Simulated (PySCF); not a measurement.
**Rf⁶⁴⁺, Rf⁶⁵⁺: ionisation energy in even-tempered 17s14p8d4f3g**

Each state of rutherfordium is computed at each level; their differences give the ionisation energy. How far do the methods differ?

Method: unrestricted determinants in a Gaussian basis, no spin-orbit coupling in the energies. Code: PySCF 2.14.0.

**1. The atom as given**

* Element: rutherfordium (Z = 104)
* Basis: an uncontracted even-tempered set (17 s from 11 bohr⁻², ratio 2.5; 14 p from 14 bohr⁻², ratio 2.5; 8 d from 14 bohr⁻², ratio 2.5; 4 f from 59 bohr⁻², ratio 2.7; 3 g from 88 bohr⁻², ratio 2.7)
* Hamiltonian: scalar relativity by spin-free X2C-1e
* State 1: Rf⁶⁴⁺: [Kr] 4d4, high-spin 5D determinant
* State 2: Rf⁶⁵⁺: [Kr] 4d3, high-spin 4F determinant
* Methods: UHF, LDA, PBE, PBE0, r2SCAN, TPSSh, M06, MP2
* Core shells frozen in the correlated runs: outer shells: [Ar] 3d10 (for Rf⁶⁴⁺)

Outer shells as boxes (Hund's rule):

Rf64+ [Kr] 4d4
```
[Kr] core
4d [↑ ][↑ ][↑ ][↑ ][  ]
```

Rf65+ [Kr] 4d3
```
[Kr] core
4d [↑ ][↑ ][↑ ][  ][  ]
```

One driver process ran all states and methods and kept the integrals in memory. Each run is shown as a PySCF script that sums up its settings (the driver passes frozen orbitals as a list and adds second-order terms of double hybrids); the logs are those of the runs themselves. The driver starts from symmetry-adapted Hartree-Fock orbitals, holds the occupation by maximum overlap and uses a logarithmic radial grid for functionals, so a plain start would take other cycles.

The integrals over 154 functions and the set-up took 1.6 s of CPU time.

**2. Rf⁶⁴⁺**

**UHF**

File input.py:

```python
from pyscf import gto, scf, dft, mp, cc
mol = gto.M(atom="Rf 0 0 0", charge=64, spin=4, symmetry="D2h",
            basis=gto.etbs([(0, 17, 11, 2.5), (1, 14, 14, 2.5), (2, 8, 14, 2.5), (3, 4, 59, 2.7), (4, 3, 88, 2.7)]),
            nucmod="G")
mf = scf.UHF(mol).sfx2c1e()
mf.irrep_nelec = {'Ag': (7, 6), 'B1g': (2, 1), 'B2g': (2, 1), 'B3g': (2, 1), 'B1u': (3, 3), 'B2u': (3, 3), 'B3u': (3, 3)}
mf.kernel()
```

Log:

```text
damping factor = 0
level_shift factor = 0
DIIS = <class 'pyscf.scf.diis.CDIIS'>
diis_start_cycle = 1
diis_space = 10
diis_damp = 0
SCF conv_tol = 1e-09
SCF conv_tol_grad = None
number electrons alpha = 22  beta = 18
cycle= 1 E= -35086.3373886439  delta_E= -0.00525  |g|= 0.04  |ddm|= 0.0206
cycle= 2 E= -35086.33741074  delta_E= -2.21e-05  |g|= 0.00297  |ddm|= 0.00135
cycle= 3 E= -35086.3374108894  delta_E= -1.49e-07  |g|= 7.52e-05  |ddm|= 0.000123
cycle= 4 E= -35086.3374108895  delta_E= -8.73e-11  |g|= 4.44e-06  |ddm|= 2.66e-06
converged SCF energy = -35086.3374108895  <S^2> = 6.0001013  2S+1 = 5.0000405
```

CPU time 26 s on a shared host, the integrals not counted.

Orbital energies by shell (radii are means over both spins):

```
shell  electrons  mean orbital energy (eV)  spread (eV)  rms radius (bohr)
 1s α          1                 -161748.3            0             0.0125
 1s β          1                 -161747.9            0             0.0125
 2s α          1                  -35060.1            0             0.0507
 2s β          1                  -35046.1            0             0.0507
 2p α          3                  -28768.9        0.896             0.0497
 2p β          3                  -28753.0        3.887             0.0497
 3s α          1                  -11999.3            0              0.129
 3s β          1                  -11992.6            0              0.129
 3p α          3                  -10257.8        3.879              0.136
 3p β          3                  -10250.0        6.013              0.136
 3d α          5                   -8923.7       10.300              0.125
 3d β          5                   -8907.8        7.134              0.125
 4s α          1                   -5608.8            0              0.260
 4s β          1                   -5571.1            0              0.260
 4p α          3                   -4966.8        5.260              0.280
 4p β          3                   -4923.1        8.049              0.280
 4d α          4                   -4437.0        7.081              0.280
```

⟨S²⟩ = 6.000, ⟨L²⟩ = 6.00.

Spin-orbit constants on these orbitals (cm⁻¹; bare nucleus, screened nucleus, mean field): 4d 390800, 353200, 347200. To first order in LS coupling the lowest level has J = 0 and lies 64.6 eV below the centre of the term.

Spin-orbit coupling is strong in this species (close to jj coupling), so the high-spin LS determinant is a model state, not a physical level.

**LDA**

input.py, as changed from the run before:

```diff
@@ -4,3 +4,3 @@
             nucmod="G")
-mf = scf.UHF(mol).sfx2c1e()
+mf = dft.UKS(mol, xc="LDA,VWN").sfx2c1e()
 mf.irrep_nelec = {'Ag': (7, 6), 'B1g': (2, 1), 'B2g': (2, 1), 'B3g': (2, 1), 'B1u': (3, 3), 'B2u': (3, 3), 'B3u': (3, 3)}
```

Log:

```text
damping factor = 0
level_shift factor = 0
DIIS = <class 'pyscf.scf.diis.CDIIS'>
diis_start_cycle = 1
diis_space = 10
diis_damp = 0
SCF conv_tol = 1e-09
SCF conv_tol_grad = None
number electrons alpha = 22  beta = 18
XC functionals = LDA,VWN
    P. A. M. Dirac.,  Math. Proc. Cambridge Philos. Soc. 26, 376 (1930)
    F. Bloch.,  Z. Phys. 57, 545 (1929)
    S. H. Vosko, L. Wilk, and M. Nusair.,  Can. J. Phys. 58, 1200 (1980)
cycle= 1 E= -35071.7652563076  delta_E= -0.0554  |g|= 0.142  |ddm|= 0.05
cycle= 2 E= -35071.7652800194  delta_E= -2.37e-05  |g|= 0.0133  |ddm|= 0.00168
cycle= 3 E= -35071.7652804643  delta_E= -4.45e-07  |g|= 0.000905  |ddm|= 0.000309
cycle= 4 E= -35071.7652804674  delta_E= -3.05e-09  |g|= 1.36e-05  |ddm|= 3.05e-05
cycle= 5 E= -35071.7652804674  delta_E=    0  |g|= 2.83e-08  |ddm|= 6.16e-07
converged SCF energy = -35071.7652804674  <S^2> = 6.0000059  2S+1 = 5.0000024
```

CPU time 1.5 s on a shared host, the integrals not counted.

**PBE**

input.py, as changed from the run before:

```diff
@@ -4,3 +4,3 @@
             nucmod="G")
-mf = dft.UKS(mol, xc="LDA,VWN").sfx2c1e()
+mf = dft.UKS(mol, xc="PBE").sfx2c1e()
 mf.irrep_nelec = {'Ag': (7, 6), 'B1g': (2, 1), 'B2g': (2, 1), 'B3g': (2, 1), 'B1u': (3, 3), 'B2u': (3, 3), 'B3u': (3, 3)}
```

Log:

```text
damping factor = 0
level_shift factor = 0
DIIS = <class 'pyscf.scf.diis.CDIIS'>
diis_start_cycle = 1
diis_space = 10
diis_damp = 0
SCF conv_tol = 1e-09
SCF conv_tol_grad = None
number electrons alpha = 22  beta = 18
XC functionals = PBE
    J. P. Perdew, K. Burke, and M. Ernzerhof.,  Phys. Rev. Lett. 77, 3865 (1996)
    J. P. Perdew, K. Burke, and M. Ernzerhof.,  Phys. Rev. Lett. 78, 1396 (1997)
    J. P. Perdew, K. Burke, and M. Ernzerhof.,  Phys. Rev. Lett. 77, 3865 (1996)
    J. P. Perdew, K. Burke, and M. Ernzerhof.,  Phys. Rev. Lett. 78, 1396 (1997)
cycle= 1 E= -35094.8100758621  delta_E= -0.0557  |g|= 0.086  |ddm|= 0.0446
cycle= 2 E= -35094.8100834521  delta_E= -7.59e-06  |g|= 0.00295  |ddm|= 0.00186
cycle= 3 E= -35094.8100834836  delta_E= -3.15e-08  |g|= 0.000338  |ddm|= 0.000128
cycle= 4 E= -35094.810083484  delta_E= -3.57e-10  |g|= 9.86e-06  |ddm|= 1.1e-05
converged SCF energy = -35094.810083484  <S^2> = 6.0000111  2S+1 = 5.0000044
```

It used 1.8 s of CPU time after the integrals (shared host).

**PBE0**

input.py, as changed from the run before:

```diff
@@ -4,3 +4,3 @@
             nucmod="G")
-mf = dft.UKS(mol, xc="PBE").sfx2c1e()
+mf = dft.UKS(mol, xc="PBE0").sfx2c1e()
 mf.irrep_nelec = {'Ag': (7, 6), 'B1g': (2, 1), 'B2g': (2, 1), 'B3g': (2, 1), 'B1u': (3, 3), 'B2u': (3, 3), 'B3u': (3, 3)}
```

Log:

```text
damping factor = 0
level_shift factor = 0
DIIS = <class 'pyscf.scf.diis.CDIIS'>
diis_start_cycle = 1
diis_space = 10
diis_damp = 0
SCF conv_tol = 1e-09
SCF conv_tol_grad = None
number electrons alpha = 22  beta = 18
XC functionals = PBE0
    C. Adamo and V. Barone.,  J. Chem. Phys. 110, 6158 (1999)
    M. Ernzerhof and G. E. Scuseria.,  J. Chem. Phys. 110, 5029 (1999)
cycle= 1 E= -35093.2765835227  delta_E= -0.0326  |g|= 0.0596  |ddm|= 0.0355
cycle= 2 E= -35093.276588039  delta_E= -4.52e-06  |g|= 0.00188  |ddm|= 0.00117
cycle= 3 E= -35093.2765880507  delta_E= -1.17e-08  |g|= 0.000202  |ddm|= 6.71e-05
cycle= 4 E= -35093.2765880508  delta_E= -1.09e-10  |g|= 7.76e-06  |ddm|= 6.06e-06
converged SCF energy = -35093.2765880508  <S^2> = 6.0000241  2S+1 = 5.0000096
```

CPU time 5 s on a shared host, the integrals not counted.

**r2SCAN**

input.py, as changed from the run before:

```diff
@@ -4,3 +4,3 @@
             nucmod="G")
-mf = dft.UKS(mol, xc="PBE0").sfx2c1e()
+mf = dft.UKS(mol, xc="R2SCAN").sfx2c1e()
 mf.irrep_nelec = {'Ag': (7, 6), 'B1g': (2, 1), 'B2g': (2, 1), 'B3g': (2, 1), 'B1u': (3, 3), 'B2u': (3, 3), 'B3u': (3, 3)}
```

Log:

```text
damping factor = 0
level_shift factor = 0
DIIS = <class 'pyscf.scf.diis.CDIIS'>
diis_start_cycle = 1
diis_space = 10
diis_damp = 0
SCF conv_tol = 1e-09
SCF conv_tol_grad = None
number electrons alpha = 22  beta = 18
XC functionals = R2SCAN
    J. W. Furness, A. D. Kaplan, J. Ning, J. P. Perdew, and J. Sun.,  J. Phys. Chem. Lett. 11, 8208-8215 (2020)
    J. W. Furness, A. D. Kaplan, J. Ning, J. P. Perdew, and J. Sun.,  J. Phys. Chem. Lett. 11, 9248-9248 (2020)
    J. W. Furness, A. D. Kaplan, J. Ning, J. P. Perdew, and J. Sun.,  J. Phys. Chem. Lett. 11, 8208-8215 (2020)
    J. W. Furness, A. D. Kaplan, J. Ning, J. P. Perdew, and J. Sun.,  J. Phys. Chem. Lett. 11, 9248-9248 (2020)
cycle= 1 E= -35093.078216859  delta_E= -0.0275  |g|= 0.0733  |ddm|= 0.0418
cycle= 2 E= -35093.0782224978  delta_E= -5.64e-06  |g|= 0.00292  |ddm|= 0.000673
cycle= 3 E= -35093.0782225285  delta_E= -3.07e-08  |g|= 0.000374  |ddm|= 9.16e-05
cycle= 4 E= -35093.078222529  delta_E= -4.66e-10  |g|= 8.08e-06  |ddm|= 1.07e-05
converged SCF energy = -35093.078222529  <S^2> = 6.0000301  2S+1 = 5.0000121
```

It used 3.7 s of CPU time after the integrals (shared host).

**TPSSh**

input.py, as changed from the run before:

```diff
@@ -4,3 +4,3 @@
             nucmod="G")
-mf = dft.UKS(mol, xc="R2SCAN").sfx2c1e()
+mf = dft.UKS(mol, xc="TPSSH").sfx2c1e()
 mf.irrep_nelec = {'Ag': (7, 6), 'B1g': (2, 1), 'B2g': (2, 1), 'B3g': (2, 1), 'B1u': (3, 3), 'B2u': (3, 3), 'B3u': (3, 3)}
```

Log:

```text
damping factor = 0
level_shift factor = 0
DIIS = <class 'pyscf.scf.diis.CDIIS'>
diis_start_cycle = 1
diis_space = 10
diis_damp = 0
SCF conv_tol = 1e-09
SCF conv_tol_grad = None
number electrons alpha = 22  beta = 18
XC functionals = TPSSH
    V. N. Staroverov, G. E. Scuseria, J. Tao, and J. P. Perdew.,  J. Chem. Phys. 119, 12129 (2003)
cycle= 1 E= -35092.7903642004  delta_E= -0.0298  |g|= 0.0686  |ddm|= 0.0341
cycle= 2 E= -35092.7903696374  delta_E= -5.44e-06  |g|= 0.00261  |ddm|= 0.000718
cycle= 3 E= -35092.7903696582  delta_E= -2.08e-08  |g|= 0.000289  |ddm|= 5.75e-05
cycle= 4 E= -35092.7903696584  delta_E= -2.69e-10  |g|= 8.02e-06  |ddm|= 8.13e-06
converged SCF energy = -35092.7903696584  <S^2> = 6.0000208  2S+1 = 5.0000083
```

CPU time 7.1 s on a shared host, the integrals not counted.

**M06**

input.py, as changed from the run before:

```diff
@@ -4,3 +4,3 @@
             nucmod="G")
-mf = dft.UKS(mol, xc="TPSSH").sfx2c1e()
+mf = dft.UKS(mol, xc="M06").sfx2c1e()
 mf.irrep_nelec = {'Ag': (7, 6), 'B1g': (2, 1), 'B2g': (2, 1), 'B3g': (2, 1), 'B1u': (3, 3), 'B2u': (3, 3), 'B3u': (3, 3)}
```

Log:

```text
damping factor = 0
level_shift factor = 0
DIIS = <class 'pyscf.scf.diis.CDIIS'>
diis_start_cycle = 1
diis_space = 10
diis_damp = 0
SCF conv_tol = 1e-09
SCF conv_tol_grad = None
number electrons alpha = 22  beta = 18
XC functionals = M06
    Y. Zhao and D. G. Truhlar.,  Theor. Chem. Acc. 120, 215 (2008)
    Y. Zhao and D. G. Truhlar.,  Theor. Chem. Acc. 120, 215 (2008)
cycle= 1 E= -35093.8244752433  delta_E= -0.0258  |g|= 0.179  |ddm|= 0.0336
cycle= 2 E= -35093.8244797256  delta_E= -4.48e-06  |g|= 0.00246  |ddm|= 0.000645
cycle= 3 E= -35093.824479739  delta_E= -1.34e-08  |g|= 0.000271  |ddm|= 4.5e-05
cycle= 4 E= -35093.8244797392  delta_E= -2.11e-10  |g|= 1.41e-05  |ddm|= 6.8e-06
converged SCF energy = -35093.8244797392  <S^2> = 6.0000281  2S+1 = 5.0000112
```

CPU time 7 s on a shared host, the integrals not counted.

**MP2 (outer shells)**

input.py, as changed from the run before:

```diff
@@ -4,4 +4,5 @@
             nucmod="G")
-mf = dft.UKS(mol, xc="M06").sfx2c1e()
+mf = scf.UHF(mol).sfx2c1e()
 mf.irrep_nelec = {'Ag': (7, 6), 'B1g': (2, 1), 'B2g': (2, 1), 'B3g': (2, 1), 'B1u': (3, 3), 'B2u': (3, 3), 'B3u': (3, 3)}
 mf.kernel()
+mp.UMP2(mf, frozen=14).kernel()
```

The driver printed no log here.

CPU time 3 s on a shared host, the integrals not counted.

With 12 electrons correlated, the MP2 correlation energy is -0.27873 hartree (-0.09130 same spin, -0.18743 opposite spin); the SCS form gives -0.25535. Largest pairs of shells: 4p-4d -0.1099, 4p-4p -0.0978, 4s-4p -0.0279, 4d-4d -0.0199, 4s-4d -0.0184.

Radial density 4πr²ρ of Rf⁶⁴⁺ at UHF, without picture-change correction:

```csv
r (bohr),density,spin density
0.000253,19.7,0.000
0.000426,33.6,-0.001
0.000716,55.8,-0.001
0.00120,87.2,-0.002
0.00203,127,-0.002
0.00341,164,-0.003
0.00573,175,-0.002
0.00965,150,0.008
0.0162,139,0.102
0.0273,199,0.884
0.0459,186,4.642
0.0772,172,8.802
0.130,150,0.065
0.218,74.1,17.662
0.367,22.5,7.558
0.618,0.187,0.089
```

(Part 1 of 2 ends here.)
